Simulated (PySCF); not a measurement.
**One shape, several levels: SbH3 (SMILES [H][Sb]([H])[H])**

We compute a comparison of 6 runs (PBE/SBKJC, UPBE0/SBKJC, r2SCAN/SBKJC, UMP2/SBKJC, CCSDT/SBKJC, UCCSD(T)/SBKJC) of SbH3. Input form: a Python script.

The calculation is run with PySCF 2.14.0.

7 further runs of the same task are left out: 7 set aside as unsound or not needed.

## 1. Starting point

SbH3: 4 atoms, total charge 0, spin state singlet. As SMILES, `[H][Sb]([H])[H]`. One bond was lengthened or shortened from a relaxed shape.

Bond lengths: Sb1–H2 2.023 Å, Sb1–H3 1.685 Å, Sb1–H4 1.686 Å. Angles: H2–Sb1–H3 88.9°, H2–Sb1–H4 88.6°, H3–Sb1–H4 88.8°.

## 2. A single-point energy at PBE/SBKJC (core potential) (run 1)

Input file geometry.xyz:

```xyz
4
H3Sb
Sb    -0.279058     0.014545     0.942072
H      1.362810    -0.030960    -0.238400
H     -0.930318     1.198725    -0.064658
H     -0.974438    -1.159555    -0.048728
```

Input file input.py:

```python
from pyscf import gto, dft

system = gto.Mole()
system.atom = 'geometry.xyz'
system.verbose = 4
system.basis = 'sbkjc'
system.ecp = {'Sb': 'sbkjc'}
system.max_memory = 1860
system.charge = 0
system.build()

mf = dft.RKS(system, xc='pbe')
mf.grids.level = 5
mf.conv_tol = 1e-10
mf.kernel()
if not mf.converged:
    mf = mf.newton().run(mf.mo_coeff, mf.mo_occ)

energy = mf.e_tot
print('E = %.10f Eh' % energy)
```

Command:

```
OMP_NUM_THREADS=1 python input.py
```

The program printed:

```text
PySCF version 2.14.0

[INPUT] num. atoms = 4
[INPUT] num. electrons = 8
[INPUT] charge = 0
[INPUT] spin (= nelec alpha-beta = 2S) = 0
[INPUT] symmetry False subgroup None
[INPUT] Mole.unit = angstrom
[INPUT] Symbol           X                Y                Z      unit          X                Y                Z       unit  Magmom
[INPUT]  1 Sb    -0.279058000000   0.014545000000   0.942072000000 AA   -0.527343192869   0.027486066482   1.780258069621 Bohr   0.0
[INPUT]  2 H      1.362810000000  -0.030960000000  -0.238400000000 AA    2.575337659819  -0.058505920817  -0.450510708096 Bohr   0.0
[INPUT]  3 H     -0.930318000000   1.198725000000  -0.064658000000 AA   -1.758046228753   2.265261948669  -0.122185911762 Bohr   0.0
[INPUT]  4 H     -0.974438000000  -1.159555000000  -0.048728000000 AA   -1.841420945369  -2.191241376370  -0.092082574598 Bohr   0.0

nuclear repulsion = 5.07777876213319
number of shells = 10
number of NR pGTOs = 29
number of NR cGTOs = 14
basis = sbkjc
ecp = {'Sb': 'sbkjc'}

******** <class 'pyscf.dft.rks.RKS'> ********
method = RKS
initial guess = minao
damping factor = 0
level_shift factor = 0
DIIS = <class 'pyscf.scf.diis.CDIIS'>
diis_start_cycle = 1
diis_space = 8
diis_damp = 0
SCF conv_tol = 1e-10
SCF conv_tol_grad = None
SCF max_cycles = 50
direct_scf = True
direct_scf_tol = 1e-13
XC library pyscf.dft.libxc version 7.0.0
    S. Lehtola, C. Steigemann, M. J.T. Oliveira, and M. A.L. Marques.,  SoftwareX 7, 1–5 (2018)
XC functionals = pbe
    J. P. Perdew, K. Burke, and M. Ernzerhof.,  Phys. Rev. Lett. 77, 3865 (1996)
    J. P. Perdew, K. Burke, and M. Ernzerhof.,  Phys. Rev. Lett. 78, 1396 (1997)
    J. P. Perdew, K. Burke, and M. Ernzerhof.,  Phys. Rev. Lett. 77, 3865 (1996)
    J. P. Perdew, K. Burke, and M. Ernzerhof.,  Phys. Rev. Lett. 78, 1396 (1997)
radial grids:
    Treutler-Ahlrichs [JCP 102, 346 (1995); DOI:10.1063/1.469408] (M4) radial grids

becke partition: Becke, JCP 88, 2547 (1988); DOI:10.1063/1.454033
pruning grids: <function nwchem_prune>
grids dens level: 5
symmetrized grids: False
atomic radii adjust function: <function treutler_atomic_radii_adjust>
small_rho_cutoff = 0
Set gradient conv threshold to 1e-05
Initial guess from minao.
tot grids = 117624
init E= -6.78728870144738
  HOMO = -0.208434887571715  LUMO = -0.0266860916102347  gap/eV = 4.94564
cycle= 1 E= -7.16004290390056  delta_E= -0.373  |g|= 0.186  |ddm|= 1.91
  HOMO = -0.272996262363412  LUMO = -0.0667588482261903  gap/eV = 5.61201
cycle= 2 E= -7.13604165292227  delta_E= 0.024  |g|= 0.261  |ddm|= 0.835
  HOMO = -0.247256194389182  LUMO = -0.0660360622314804  gap/eV = 4.93125
cycle= 3 E= -7.18095735403221  delta_E= -0.0449  |g|= 0.0265  |ddm|= 0.527
  HOMO = -0.245086832914751  LUMO = -0.0608633967400698  gap/eV = 5.01298
cycle= 4 E= -7.18144245355903  delta_E= -0.000485  |g|= 0.00705  |ddm|= 0.0655
  HOMO = -0.245116809664328  LUMO = -0.0610650192428202  gap/eV = 5.00830
cycle= 5 E= -7.18147628312496  delta_E= -3.38e-05  |g|= 0.000905  |ddm|= 0.0181
  HOMO = -0.245265273029796  LUMO = -0.061177781512872  gap/eV = 5.00928
cycle= 6 E= -7.18147683560202  delta_E= -5.52e-07  |g|= 4.61e-05  |ddm|= 0.00188
  HOMO = -0.245247418014236  LUMO = -0.0611635711491125  gap/eV = 5.00918
cycle= 7 E= -7.18147683746787  delta_E= -1.87e-09  |g|= 7.68e-06  |ddm|= 0.000176
  HOMO = -0.245246628931378  LUMO = -0.0611629324759042  gap/eV = 5.00917
cycle= 8 E= -7.18147683751677  delta_E= -4.89e-11  |g|= 2.06e-06  |ddm|= 2.5e-05
  HOMO = -0.245246759751783  LUMO = -0.0611630794598359  gap/eV = 5.00917
Extra cycle  E= -7.18147683751609  delta_E= 6.79e-13  |g|= 2.3e-06  |ddm|= 1e-05
converged SCF energy = -7.18147683751609
E = -7.1814768375 Eh
```

Wall time 1.2 s (1 thread of Arm Neoverse V2, shared host); peak memory 0.16 GiB.

## 3. A single-point energy at UPBE0/SBKJC (core potential) (run 2)

Input file input.py:

```python
from pyscf import gto, dft

system = gto.M(
    atom='''
Sb  -0.279058   0.014545   0.942072
H    1.362810  -0.030960  -0.238400
H   -0.930318   1.198725  -0.064658
H   -0.974438  -1.159555  -0.048728
''',
    verbose=3,
    ecp={'Sb': 'sbkjc'},
    max_memory=1860,
    basis='sbkjc',
)

mf = dft.UKS(system, xc='pbe0')
mf.conv_tol = 1e-10
mf.grids.level = 5
mf.kernel()
if not mf.converged:
    mf = mf.newton().run(mf.mo_coeff, mf.mo_occ)
for _ in range(3):
    mo, _, stable, _ = mf.stability(return_status=True)
    if stable:
        break
    mf.kernel(mf.make_rdm1(mo, mf.mo_occ))

etot = mf.e_tot
print('Final energy', etot)
```

Command:

```
OMP_NUM_THREADS=1 python input.py
```

The program printed:

```text
converged SCF energy = -7.17494409079354  <S^2> = 6.1461947e-13  2S+1 = 1
<class 'pyscf.dft.uks.UKS'> wavefunction is stable in the internal stability analysis
Final energy -7.174944090793544
```

It took 5.7 s on 1 thread of Arm Neoverse V2, shared host; peak memory 0.33 GiB.

Run 3 isn't shown in full; the table further down has it.

## 4. A single-point energy at UMP2/SBKJC (core potential) (run 4)

Input file calc.py:

```python
from pyscf import gto, scf, mp

molecule = gto.Mole()
molecule.atom = [
    ('Sb', (-0.279058, 0.014545, 0.942072)),
    ('H', (1.362810, -0.030960, -0.238400)),
    ('H', (-0.930318, 1.198725, -0.064658)),
    ('H', (-0.974438, -1.159555, -0.048728)),
]
molecule.charge = 0
molecule.basis = 'sbkjc'
molecule.max_memory = 1860
molecule.spin = 0
molecule.verbose = 3
molecule.ecp = {'Sb': 'sbkjc'}
molecule.build()

mf = scf.UHF(molecule)
mf.conv_tol = 1e-10
mf.kernel()
if not mf.converged:
    mf = mf.newton().run(mf.mo_coeff, mf.mo_occ)
for _ in range(3):
    mo, _, stable, _ = mf.stability(return_status=True)
    if stable:
        break
    mf.kernel(mf.make_rdm1(mo, mf.mo_occ))

pt = mp.MP2(mf).run()
energy = pt.e_tot
print('E(%s) = %.9f' % ('MP2', energy))
```

Command:

```
OMP_NUM_THREADS=1 python calc.py
```

The program printed:

```text
converged SCF energy = -6.94487077718519  <S^2> = 1.3460344e-12  2S+1 = 1
<class 'pyscf.scf.uhf.UHF'> wavefunction is stable in the internal stability analysis
E(UMP2) = -6.9994921303552  E_corr = -0.0546213531700143
E(SCS-UMP2) = -7.00844724749915  E_corr = -0.0635764703139583
E(MP2) = -6.999492130
```

It took 0.6 s on 1 thread of Arm Neoverse V2, shared host; peak memory 0.12 GiB.

Run 5 isn't shown in full; the table further down has it.

## 5. A single-point energy at UCCSD(T)/SBKJC (core potential) (run 6)

Input file calc.py:

```python
from pyscf import gto, cc

mol = gto.M(
    atom='Sb -0.279058 0.014545 0.942072; H 1.362810 -0.030960 -0.238400; H -0.930318 1.198725 -0.064658; H -0.974438 -1.159555 -0.048728',
    basis='sbkjc',
    ecp={'Sb': 'sbkjc'},
    max_memory=1860,
    verbose=3,
)

mf = mol.UHF()
mf.conv_tol = 1e-10
mf.kernel()
if not mf.converged:
    mf = mf.newton().run(mf.mo_coeff, mf.mo_occ)
for _ in range(3):
    mo, _, stable, _ = mf.stability(return_status=True)
    if stable:
        break
    mf.kernel(mf.make_rdm1(mo, mf.mo_occ))

mycc = cc.CCSD(mf)
mycc.kernel()
e_t = mycc.ccsd_t()
etot = mycc.e_tot + e_t
print('E = %.10f Eh' % etot)
```

Command:

```
OMP_NUM_THREADS=1 python calc.py
```

The program printed:

```text
converged SCF energy = -6.94487077718519  <S^2> = 1.3460344e-12  2S+1 = 1
<class 'pyscf.scf.uhf.UHF'> wavefunction is stable in the internal stability analysis
E(UCCSD) = -7.025671684804486  E_corr = -0.08080090761929652
UCCSD(T) correction = -0.000559869515211149
E = -7.0262315543 Eh
```

It took 0.68 s on 1 thread of Arm Neoverse V2, shared host; peak memory 0.12 GiB.

## 6. The series

```tsv
run	level	follow instability	integration grid	energy (Eh)	dipole moment (D) of the reference	HOMO energy (eV)	LUMO energy (eV)	wall time
1	PBE/SBKJC (core potential)	–	5	-7.181477	0.79	-6.67	-1.66	1.2 s
2	UPBE0/SBKJC (core potential)	yes	5	-7.174944	0.74	-7.67	-0.89	5.7 s
3	r2SCAN/SBKJC (core potential)	–	5	-7.181350	0.75	-6.91	-1.50	1.6 s
4	UMP2/SBKJC (core potential)	yes	–	-6.999492	0.73	-9.93	2.06	0.6 s
5	CCSDT/SBKJC (core potential)	–	–	-7.026410	0.73	-9.93	2.06	0.76 s
6	UCCSD(T)/SBKJC (core potential)	yes	–	-7.026232	0.73	-9.93	2.06	0.68 s
```

## 7. Outcome

| quantity | value |
| --- | --- |
| run 6: total energy | -7.02623 Eh |
| run 6: dipole moment (Hartree–Fock density) | 0.73 D |
| run 6: HOMO energy (Hartree–Fock orbitals) | -9.93 eV |
| run 6: LUMO energy (Hartree–Fock orbitals) | 2.06 eV |
| run 6: HOMO–LUMO gap (Hartree–Fock orbitals) | 11.99 eV |
| run 6: correlation energy | -81.4 mEh |
| run 6: (T) correction | -0.56 mEh |
| run 6: T1 diagnostic | 0.013 |

In words: Over runs 1, 2, 3 the dipole moment (its size) runs from 0.74 D (UPBE0/SBKJC) to 0.79 D (PBE/SBKJC). Over runs 1, 2, 3 the HOMO–LUMO gap runs from 5.01 eV (PBE/SBKJC) to 6.78 eV (UPBE0/SBKJC). Totals of different functionals can't be ranked against each other. All runs together took 11 s, the longest 5.7 s.
